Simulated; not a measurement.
# FeI2: a trial structure relaxed

Aim: relax FeI2 from this start, structure reported for this formula (P-3m1, No. 164), and see where it ends.

The COD entry's cell or inner coordinates are ideal or old and differ from later refinements, so a difference from it is no clean test against experiment.

Computed with an electronic-structure code (DFT PBE, scalar-relativistic, plane waves, PAW, unless a step's input says otherwise).

1 further run of the same task is left out (it didn't finish).

**1. The starting structure**

Symmetry: P-3m1, No. 164, trigonal system. Conventional cell: a = 4.040 Å, b = 4.040 Å, c = 6.750 Å, α = 90.00°, β = 90.00°, γ = 120.00°. Fe (site symmetry -3m) is surrounded by 6 I at 2.88 Å. I (site symmetry 3m) is surrounded by 3 Fe at 2.88 Å.

Structure file:

```
CELL_PARAMETERS angstrom
4.04000 0.00000 0.00000
-2.02000 3.49874 0.00000
0.00000 0.00000 6.75000
ATOMIC_POSITIONS crystal
Fe 0.00000 0.00000 0.00000
I 0.33333 0.66667 0.25000
I 0.66667 0.33333 0.75000
```

**2. Quick check of gap, pressure and forces**

input.yaml

```yaml
crystal:
  lattice:
    - [4.0399988606, 0.0, 0.0]
    - [-2.0199994303, 3.4987416446, 0.0]
    - [0.0, 0.0, 6.75]
  atoms:
    - { symbol: Fe, position: [0.0, 0.0, 0.0], spin: 4.0 }
    - { symbol: I, position: [0.3333333333, 0.6666666667, 0.25] }
    - { symbol: I, position: [0.6666666667, 0.3333333333, 0.75] }
basis:
  ecutwfc: 420
kpoints:
  mp_grid: { grid: [6, 6, 4] }
hamiltonian:
  xc: pbe
scf:
  occupations: { method: gaussian, width: 0.1 }
  lower_state_search: "off"
output:
  forces: true
  stress: true
  eigenvalues: true
  populations: true
magnetization:
  spin_polarized: true
```

Run with:

```
dft run input.yaml --threads 1 --pin off --max-ram 2560MiB --backend cpu --events-out ev --progress --plain --runs-dir out
```

Output, shortened:

```text
Warning: RAYON_NUM_THREADS=1 ignored (pool sized by the plan → 1); use --threads N
[...]
Pseudopotentials: kind: paw
Pseudopotential: Fe, paw, valence charge 16, recommended cutoff 420 eV (normal), Fe.paw
Pseudopotential: I, paw, valence charge 17, recommended cutoff 420 eV (normal), I.paw
Functional definition: PBE
[...]
Crystal: 3 atoms, lattice volume = 95.411 Å³
Basis set: ecut = 420 eV, 1883 PW (Γ), exchange–correlation on 60×60×96 points (8 copies of the dense FFT grid, shifted against one another)
Bands: 33, of which v1, the nominal top of the filled ones, is band 25 counted from 1 (24 counted from 0)
Symmetry: 12 space group operations
Space group: P-3m1 (ITA 164), of the structure as read, at distance tolerance 4.6e-5 Å
Magnetic group: BNS 164.85 (UNI 1315), of the structure as read, at distance tolerance 4.6e-5 Å
k-points: 24 of 144
[...]
Starting moments: Σ|m| = 4 μB on 1 of 3 sites
[...]
SCF iter   1: F=—  HF=-19513.886011 eV  |F-HF|=—  |Δ(HF+E_count)|=         —  Δρ=2.68e-1 (↑3.47e-2 ↓2.68e-1)  dr2=1.16e2  dr2_m=1.37e1  M=0.701 μB ∫|m|=0.774 μB  β_m=0.30  ethr=3.10e-3  ⟨swp⟩=7.5  Hψ=7153  notcnv=0
[...]
spin=Collinear: Kerker preconditioning applied to the charge; magnetization (m = ρ↑ − ρ↓) channel mixes plain (no charge-response kernel on spin).
[...]
spin-set hold released at iteration 5 (the charge has settled, or the pull on large starting moments outlasts its swing): the magnetisation degrees of freedom join the quasi-Newton model from the next iteration; the mixer history was flushed
[...]
SCF iter  15: F=-19506.497979 eV  HF=-19506.497979 eV  |F-HF|=1.53e-8  |Δ(HF+E_count)|=   8.36e-8  Δρ=2.42e-6 (↑1.46e-6 ↓2.42e-6)  dr2=1.43e-8  dr2_m=8.50e-10  M=4.000 μB ∫|m|=4.020 μB  ethr=2.00e-10  ⟨swp⟩=12.8  Hψ=7792  notcnv=0
[...]
SCF converged after 15 iterations
Magnetization: 4.0000 μB (27.0000 up, 23.0000 down)
Absolute magnetization: 4.0211 μB (∫|ρ↑−ρ↓|, with the PAW one-centre terms)
Spin contamination: 0.0184 ħ² per cell (⟨S²⟩ above its minimum at these occupations)
Per-site moments (μB) at R_I (Å): [(3.4736902499865607, 1.1875549404689831), (0.16002749128605842, 1.1875549404689831), (0.16002749128605895, 1.1875549404689831)]
Free energy (F): -19506.497979 eV
[...]
E sigma→0 (E₀):  -19506.488029 eV
Entropy (-TS):   -0.019900 eV (-6.633 meV/atom)
Fermi energy:    7.635858 eV
[...]
--- Forces (eV/Å), atoms counted from 1 ---
  atom   1  Fe     0.00000000    -0.00000000     0.00000000
  atom   2  I     -0.00000000     0.00000000    -0.58039450
  atom   3  I      0.00000000    -0.00000000     0.58039450
[...]
--- Stress (GPa, compression-positive) ---
       -1.037313      -0.000000       0.000000
       -0.000000      -1.037313       0.000000
        0.000000       0.000000      -1.435384
  P = ⅓ Tr σ = -1.1700 GPa (-11.700 kbar)
--- Band table (eV; the first three rows and the last of 48) ---
[...]
--- Löwdin populations: 3 sites ---
  site symbol       q [e]    m [muB]
     0     Fe     15.1612     3.4724
     1      I     17.3100     0.2687
     2      I     17.3100     0.2687
  spilling = 0.004375 (of n_electrons = 50.000000)
```

Wall time 14 s (1 thread of Intel Xeon Platinum 8488C (Sapphire Rapids), shared host); peak memory 0.46 GiB.

Per atom:

| atom | moment in the atom's sphere (μB) | Löwdin electrons |
| --- | --- | --- |
| Fe1 | 3.47 | 15.16 |
| I2 | 0.16 | 17.31 |
| I3 | 0.16 | 17.31 |

The Löwdin counts miss 0.22 of the 50 electrons, which the atomic orbitals do not span, so they are no charges.

The probe gives pressure -1.2 GPa, largest force 0.58 eV/Å, gap on this mesh none (metal). With stress or forces this large, a rough relaxation on a coarse mesh goes ahead of the careful one.

**3. Coarse relaxation**

input.yaml

```yaml
crystal:
  lattice:
    - [4.0399988606, 0.0, 0.0]
    - [-2.0199994303, 3.4987416446, 0.0]
    - [0.0, 0.0, 6.75]
  atoms:
    - { symbol: Fe, position: [0.0, 0.0, 0.0], spin: 3.82 }
    - { symbol: I, position: [0.3333333333, 0.6666666667, 0.25], spin: 0.18 }
    - { symbol: I, position: [0.6666666667, 0.3333333333, 0.75], spin: 0.18 }
basis:
  ecutwfc: 420
kpoints:
  mp_grid: { grid: [6, 6, 4] }
hamiltonian:
  xc: pbe
scf:
  occupations: { method: gaussian, width: 0.1 }
  lower_state_search: "off"
output:
  forces: true
  stress: true
  eigenvalues: true
  populations: true
magnetization:
  spin_polarized: true
relax:
  adjacent_minimum: "off"
  f_tol: 0.04
  max_steps: 70
  cell: { stress_tol: 0.4 }
```

Run with:

```
dft run input.yaml --threads 1 --pin off --max-ram 2560MiB --backend cpu --events-out ev --progress --plain --runs-dir out
```

Output:

```text
Warning: RAYON_NUM_THREADS=1 ignored (pool sized by the plan → 1); use --threads N
Engine: dft, x86_64-unknown-linux-gnu
[... 4 set-up lines as earlier in the session ...]
  parameter kappa = 0.804
  parameter beta = 0.06672455060314922
  exchange = pbe_x(kappa = kappa, mu = beta*pi^2/3)
  correlation = pbe_c(beta = beta)
Crystal: 3 atoms, lattice volume = 95.411 Å³
Basis set: ecut = 420 eV, 1883 PW (Γ), exchange–correlation on 60×60×96 points (8 copies of the dense FFT grid, shifted against one another)
Bands: 33, of which v1, the nominal top of the filled ones, is band 25 counted from 1 (24 counted from 0)
[... 2 set-up lines as earlier in the session ...]
Magnetic group: BNS 164.85 (UNI 1315), of the structure as read, at distance tolerance 4.6e-5 Å
k-points: 24 of 144
Non-local potential: Fe, projectors of the file, l = 0: 3, l = 1: 2, l = 2: 3, l = 3: 1
Non-local potential: I, projectors of the file, l = 0: 2, l = 1: 2, l = 2: 2, l = 3: 2
PAW form: soft (Blöchl's): semilocal exchange-correlation on the pseudo side does not see the compensation charge
PAW one-centre angular grid: Fe, 590 points (default); XC on 64 Gauss nodes
PAW one-centre angular grid: I, 590 points (default); XC on 64 Gauss nodes
Initial density: superposition of atomic densities (chi_scale 0.1, normalization cell, long waves kept (reshape's long-wave potential 0.11 eV rms))
Starting moments: Σ|m| = 4.18 μB on 3 of 3 sites
Initial wavefunctions: pseudopotential atomic-orbital guess
Functional: x = pbe(κ = 0.804, μ = 0.2195149727645171), c = pbe(β = 0.06672455060314922)
SCF iter   1: F=—  HF=-19514.177689 eV  |F-HF|=—  |Δ(HF+E_count)|=         —  Δρ=2.68e-1 (↑4.02e-2 ↓2.68e-1)  dr2=1.19e2  dr2_m=1.35e1  M=0.735 μB ∫|m|=0.799 μB  β_m=0.30  ethr=3.10e-3  ⟨swp⟩=7.5  Hψ=7053  notcnv=0
preconditioner: auto → Kerker (q_TF=auto, 2.450 Å⁻¹)  [metal: Δε(μ)=0.009 eV  Ē_g=9.837 eV  σ=0.100 eV  W_gap=0.05  n_scr=22 (ndim 8)  ℏωp=17.8 eV  f_vac=0.065  D(μ)=3.00/eV (n_scr^D=22)]
spin=Collinear: Kerker preconditioning applied to the charge; magnetization (m = ρ↑ − ρ↓) channel mixes plain (no charge-response kernel on spin).
SCF iter   2: F=—  HF=-19509.673193 eV  |F-HF|=—  |Δ(HF+E_count)|=    4.50e0  Δρ=1.04e-1 (↑6.40e-2 ↓1.04e-1)  dr2=1.68e1  dr2_m=7.16e-1  M=4.000 μB ∫|m|=4.005 μB  β_m=0.30  ethr=3.10e-3  ⟨swp⟩=4.2  Hψ=4145  notcnv=0  defer=105
SCF iter   3: F=—  HF=-19506.746595 eV  |F-HF|=—  |Δ(HF+E_count)|=    2.93e0  Δρ=5.22e-2 (↑1.74e-2 ↓5.22e-2)  dr2=2.27e0  dr2_m=5.09e-1  M=4.000 μB ∫|m|=4.004 μB  β_m=1.00  ethr=3.10e-3  ⟨swp⟩=3.6  Hψ=3752  notcnv=0  defer=96
SCF iter   4: F=—  HF=-19506.445506 eV  |F-HF|=—  |Δ(HF+E_count)|=   3.01e-1  Δρ=2.80e-2 (↑8.37e-3 ↓2.80e-2)  dr2=1.96e0  dr2_m=1.09e-1  M=3.751 μB ∫|m|=3.761 μB  β_m=0.30  ethr=3.10e-3  ⟨swp⟩=3.0  Hψ=3577  notcnv=0  defer=92
SCF iter   5: F=—  HF=-19506.401571 eV  |F-HF|=—  |Δ(HF+E_count)|=   4.39e-2  Δρ=7.83e-3 (↑7.83e-3 ↓7.52e-3)  dr2=7.60e-2  dr2_m=3.97e-2  M=4.000 μB ∫|m|=4.012 μB  β_m=1.00  ethr=3.10e-3  ⟨swp⟩=2.5  Hψ=2229  notcnv=0  defer=91
SCF iter   6: F=—  HF=-19506.439204 eV  |F-HF|=—  |Δ(HF+E_count)|=   3.76e-2  Δρ=9.77e-3 (↑5.97e-3 ↓9.77e-3)  dr2=2.67e-1  dr2_m=4.00e-3  M=4.000 μB ∫|m|=4.021 μB  β_m=0.30  ethr=1.52e-4  ⟨swp⟩=2.1  Hψ=3041  notcnv=0  defer=91
SCF iter   7: F=—  HF=-19506.443477 eV  |F-HF|=—  |Δ(HF+E_count)|=   4.27e-3  Δρ=3.76e-3 (↑2.23e-3 ↓3.76e-3)  dr2=2.24e-2  dr2_m=1.91e-3  M=4.000 μB ∫|m|=4.017 μB  β_m=0.30  ethr=1.52e-4  ⟨swp⟩=2.1  Hψ=3010  notcnv=0  defer=91
SCF iter   8: F=—  HF=-19506.465100 eV  |F-HF|=—  |Δ(HF+E_count)|=   2.16e-2  Δρ=2.44e-3 (↑2.22e-3 ↓2.44e-3)  dr2=1.45e-2  dr2_m=1.34e-3  M=4.000 μB ∫|m|=4.018 μB  β_m=0.30  ethr=4.47e-5  ⟨swp⟩=1.0  Hψ=1563  notcnv=0  defer=91
Mixer restart at iter 8: flushing history
spin-set hold released at iteration 8 (site moments contracting): the magnetisation degrees of freedom join the quasi-Newton model from the next iteration; the mixer history was flushed
SCF iter   9: F=—  HF=-19506.477408 eV  |F-HF|=—  |Δ(HF+E_count)|=   1.23e-2  Δρ=1.88e-3 (↑1.51e-3 ↓1.88e-3)  dr2=4.35e-3  dr2_m=1.62e-3  M=4.000 μB ∫|m|=4.019 μB  β_m=0.65  ethr=2.89e-5  ⟨swp⟩=1.5  Hψ=1596  notcnv=0  defer=91
SCF iter  10: F=—  HF=-19506.496202 eV  |F-HF|=—  |Δ(HF+E_count)|=   1.88e-2  Δρ=2.38e-3 (↑1.61e-3 ↓2.38e-3)  dr2=9.80e-3  dr2_m=7.91e-4  M=4.000 μB ∫|m|=4.020 μB  β_m=0.65  ethr=8.69e-6  ⟨swp⟩=2.0  Hψ=2779  notcnv=0  defer=91
SCF iter  11: F=—  HF=-19506.497202 eV  |F-HF|=—  |Δ(HF+E_count)|=   1.00e-3  Δρ=1.47e-3 (↑5.21e-4 ↓1.47e-3)  dr2=2.55e-3  dr2_m=2.72e-4  M=4.000 μB ∫|m|=4.022 μB  β_m=0.70  ethr=8.69e-6  ⟨swp⟩=2.0  Hψ=2846  notcnv=0  defer=91
SCF iter  12: F=—  HF=-19506.497574 eV  |F-HF|=—  |Δ(HF+E_count)|=   3.73e-4  Δρ=7.03e-4 (↑1.67e-4 ↓7.03e-4)  dr2=4.75e-4  dr2_m=8.70e-5  M=4.000 μB ∫|m|=4.021 μB  β_m=0.85  ethr=5.10e-6  ⟨swp⟩=1.9  Hψ=1820  notcnv=0  defer=91
SCF iter  13: F=—  HF=-19506.497968 eV  |F-HF|=—  |Δ(HF+E_count)|=   3.94e-4  Δρ=2.54e-4 (↑1.35e-4 ↓2.54e-4)  dr2=2.04e-4  dr2_m=5.43e-6  M=4.000 μB ∫|m|=4.020 μB  β_m=0.92  ethr=9.50e-7  ⟨swp⟩=2.0  Hψ=2784  notcnv=0  defer=91
SCF iter  14: F=—  HF=-19506.497980 eV  |F-HF|=—  |Δ(HF+E_count)|=   1.18e-5  Δρ=6.74e-5 (↑4.20e-5 ↓6.74e-5)  dr2=2.25e-5  dr2_m=4.87e-7  M=4.000 μB ∫|m|=4.020 μB  β_m=0.89  ethr=4.08e-7  ⟨swp⟩=2.0  Hψ=1861  notcnv=0  defer=91
SCF iter  15: F=—  HF=-19506.497977 eV  |F-HF|=—  |Δ(HF+E_count)|=   3.30e-6  Δρ=4.46e-5 (↑1.91e-5 ↓4.46e-5)  dr2=4.62e-6  dr2_m=2.61e-7  M=4.000 μB ∫|m|=4.020 μB  β_m=0.94  ethr=4.51e-8  ⟨swp⟩=2.0  Hψ=1872  notcnv=0  defer=91
SCF iter  16: F=—  HF=-19506.497979 eV  |F-HF|=—  |Δ(HF+E_count)|=   1.88e-6  Δρ=9.84e-6 (↑6.09e-6 ↓9.84e-6)  dr2=5.13e-7  dr2_m=8.47e-9  M=4.000 μB ∫|m|=4.020 μB  β_m=0.97  ethr=9.25e-9  ⟨swp⟩=2.0  Hψ=1937  notcnv=0  defer=91
SCF iter  17: F=-19506.497979 eV  HF=-19506.497979 eV  |F-HF|=1.90e-8  |Δ(HF+E_count)|=   1.97e-7  Δρ=2.37e-6 (↑2.10e-6 ↓2.37e-6)  dr2=1.99e-8  dr2_m=3.05e-10  M=4.000 μB ∫|m|=4.020 μB  ethr=2.00e-10  ⟨swp⟩=11.5  Hψ=8423  notcnv=0
SCF 1 converged in 17 iterations: F = -19506.497979 eV  dr2 = 1.99e-8
relax step   1: F+E_penalty+E_count = -19506.49797879 eV  Δ(F+E_penalty+E_count) = +0.000e0 eV  max|allowed force component| = 5.804e-1 eV/Å  Δτ_max = 0.0000 Å  P = -1.170 GPa  Ω = 95.411 Å³  (17 SCF iters, dr2 threshold 1.00e-7 eV, accepted)
[... 20 lines left out ...]
relax step   2: F+E_penalty+E_count = -19506.53682991 eV  Δ(F+E_penalty+E_count) = -3.885e-2 eV  max|allowed force component| = 4.033e-1 eV/Å  Δτ_max = 0.1949 Å  P = +1.112 GPa  Ω = 98.834 Å³  energy of the carried Pulay correction = -5.582e-4 eV  (10 SCF iters, dr2 threshold 3.00e-7 eV, accepted)
[... 12 lines left out ...]
relax step   3: F+E_penalty+E_count = -19506.57032766 eV  Δ(F+E_penalty+E_count) = -3.350e-2 eV  max|allowed force component| = 1.627e-2 eV/Å  Δτ_max = 0.0535 Å  P = -0.027 GPa  Ω = 99.100 Å³  energy of the carried Pulay correction = -6.009e-4 eV  (7 SCF iters, dr2 threshold 3.00e-7 eV, accepted)
[... 13 lines left out ...]
relax step   4: F+E_penalty+E_count = -19506.57584059 eV  Δ(F+E_penalty+E_count) = -5.513e-3 eV  max|allowed force component| = 3.471e-2 eV/Å  Δτ_max = 0.0152 Å  P = -0.035 GPa  Ω = 100.037 Å³  energy of the carried Pulay correction = -7.498e-4 eV  (7 SCF iters, dr2 threshold 3.00e-7 eV, accepted)
[... 18 lines left out ...]
relax step   5: F+E_penalty+E_count = -19506.58078126 eV  Δ(F+E_penalty+E_count) = -4.941e-3 eV  max|allowed force component| = 4.734e-3 eV/Å  Δτ_max = 0.0445 Å  P = +0.091 GPa  Ω = 102.378 Å³  energy of the carried Pulay correction = -1.116e-3 eV  (11 SCF iters, accepted)
[... 15 lines left out ...]
relax step   6: F+E_penalty+E_count = -19506.58280999 eV  Δ(F+E_penalty+E_count) = -2.029e-3 eV  max|allowed force component| = 5.061e-3 eV/Å  Δτ_max = 0.0000 Å  P = +0.124 GPa  Ω = 102.378 Å³  stress off target by 1.62e-1 GPa  SCF on the basis re-selected at this cell (its energy is not comparable with the rows above)  (9 SCF iters)
basis re-selected at this cell: Δ(F+E_penalty+E_count) = -2.029e-3 eV, ΔP = +0.033 GPa vs the last step (what re-selecting the basis moved, of the pressure what is left beyond the Pulay correction that the steps carried, after the strain that the cell walked since its last selection, with what the two solves' SCF thresholds leave and, on support functions, any second-order correction that the steps lacked; it is no measure of the basis error at this ecutwfc). The dense FFT grid was sized anew with the basis: this SCF ran on 27×27×50 points, the steps before it on 30×30×48, so part of this shift can come from that change (see relax.cell in the input reference). This SCF's stress stands 1.62e-1 GPa from its target on what of the cell is left free (relax.cell.stress_tol is 4.00e-1 GPa) and its largest allowed force component is 5.06e-3 eV/Å (relax.f_tol is 4.00e-2 eV/Å): within both
SCF converged after 9 iterations
an eigenvalue changed by more than its tolerance at an iteration that met the thresholds in force, so the SCF went on 1 time: the last check found none over its tolerance
Magnetization: 4.0000 μB (27.0000 up, 23.0000 down)
Absolute magnetization: 4.0200 μB (∫|ρ↑−ρ↓|, with the PAW one-centre terms)
Spin contamination: 0.0188 ħ² per cell (⟨S²⟩ above its minimum at these occupations)
Per-site moments (μB) at R_I (Å): [(3.440471792055127, 1.1653875457185647), (0.16083728073239917, 1.1653875457185647), (0.1608372807323993, 1.165387545718565)]
Free energy (F): -19506.582810 eV
Harris-Foulkes:  -19506.582810 eV  (|F-HF|=1.34e-9)
Internal energy: -19506.564023 eV  (E = F + TS)
E sigma→0 (E₀):  -19506.573417 eV
Entropy (-TS):   -0.018787 eV (-6.262 meV/atom)
Fermi energy:    6.784232 eV
--- Per-component energies (eV) ---
  E_band       = -1161.256539
  E_kinetic    = 718.309934
  E_local      = -8366.496110  (includes V_loc(G=0)·N_el)
  E_nonlocal   = 48.910754
  E_hartree    = 3990.672396
  E_xc         = -369.462306
  E_vxc        = -402.859418  (∫ρ·V_xc dr)
  E_paw        = -11004.492386  (= ΣΔE_a)
  E_vpaw       = -1140.467280  (= ΣTr[D̂ρ^β])
  E_aug_tail   = 0.000861  (compensation charges beyond the density's cutoff)
  E_ewald      = -4524.007166
  E_smearing   = -0.018787  (= −TS)
  E_closure    = 0.000000  (closes the sum)
  Σ components = -19506.582810   (vs F -19506.582810, Δ=0.00e0)
--- Forces (eV/Å), atoms counted from 1 ---
  atom   1  Fe     0.00000000     0.00000000     0.00000000
  atom   2  I     -0.00000000    -0.00000000    -0.00506146
  atom   3  I      0.00000000     0.00000000     0.00506146
  max |Σ_I F_I| component: 4.63e-18 eV/Å
--- Stress (GPa, compression-positive) ---
        0.105019       0.000000       0.000000
        0.000000       0.105019       0.000000
        0.000000      -0.000000       0.162366
  P = ⅓ Tr σ = 0.1241 GPa (1.241 kbar)
--- Band table (eV; the first three rows and the last of 48) ---
  k-point 0 ↑: bands = ["-82.5943", "-48.7232", "-48.6150", "-48.6150", "-38.3321", "-38.3321", "-38.3320", "-38.3320", "-38.3178", "-38.3178", "-38.3169", "-38.3169", "-38.3117", "-38.3114", "-6.8742", "-6.1263", "1.5865", "2.7147", "2.7147", "3.7493", "3.8267", "3.8267", "5.1590", "5.5415", "5.5415", "6.3631", "6.3631", "9.5843", "10.7009", "12.6567", "12.6567", "13.4050", "15.2271"]
[... 3 lines left out ...]
--- Relaxed structure (5 steps of the walk, 5 accepted, 1 SCFs on fresh bases) ---
  F+E_penalty+E_count = -19506.58280999 eV   max|allowed force component| = 5.061e-3 eV/Å   (the final SCF, on the basis selected at the relaxed cell)
  cell:  # Å, volume = 102.3778 Å³
    - [4.020105203831837, 2.724432679488908e-33, 2.3546274199287308e-17]
    - [-2.0100526019159184, 3.481513232404389, -1.1773137099643655e-17]
    - [3.934093952200203e-17, -4.5519618249745515e-33, 7.314765695301758]
  atoms:
    - { symbol: Fe, position: [-7.085820261273312e-34, -6.880795083056231e-36, -8.902094761649811e-67] }
    - { symbol: I, position: [0.3333333333333332, 0.6666666666666664, 0.22020762797314092] }
    - { symbol: I, position: [0.6666666666666666, 0.3333333333333332, 0.7797923720268592] }
--- Löwdin populations: 3 sites ---
  site symbol       q [e]    m [muB]
     0     Fe     15.1772     3.4389
     1      I     17.2984     0.2857
     2      I     17.2984     0.2857
  spilling = 0.004520 (of n_electrons = 50.000000)
```

It took 59 s on 1 thread of Intel Xeon Platinum 8488C (Sapphire Rapids), shared host; peak memory 0.5 GiB.

Relaxation path:

```csv
step,E - E(step 1) (eV/cell),largest force component (eV/Å),pressure (GPa),volume (Å³)
1,0.0000,0.5804,-1.17,95.41
2,-0.0389,0.4033,1.11,98.83
3,-0.0723,0.0163,-0.03,99.10
4,-0.0779,0.0347,-0.03,100.04
5,-0.0828,0.0047,0.09,102.38
6,-0.0848,0.0051,0.12,102.38
```

Step 1 is the start. Step 6 repeats the geometry before it on a plane-wave basis chosen anew for that cell, so its energy need not be comparable with the rows above.

|  | before | after | change |
| --- | --- | --- | --- |
| a (Å) | 4.040 | 4.020 | -0.5 % |
| b (Å) | 4.040 | 4.020 | -0.5 % |
| c (Å) | 6.750 | 7.315 | +8.4 % |
| volume (Å³/atom) | 31.80 | 34.13 | +7.3 % |
| shortest distance (Å) | 2.879 | 2.825 | -1.9 % |
| space group (0.01 Å) | P-3m1 | P-3m1 | same |

Forces and stress were held to the start's 12 operations: a distortion of lower symmetry was not tested.

Site by site:

```
atom  moment in the atom's sphere (μB)  Löwdin electrons
 Fe1                              3.44             15.18
  I2                              0.16             17.30
  I3                              0.16             17.30
```

The Löwdin counts miss 0.23 of the 50 electrons, which the atomic orbitals do not span, so they are no charges.

(Part 1 of 2 ends here.)
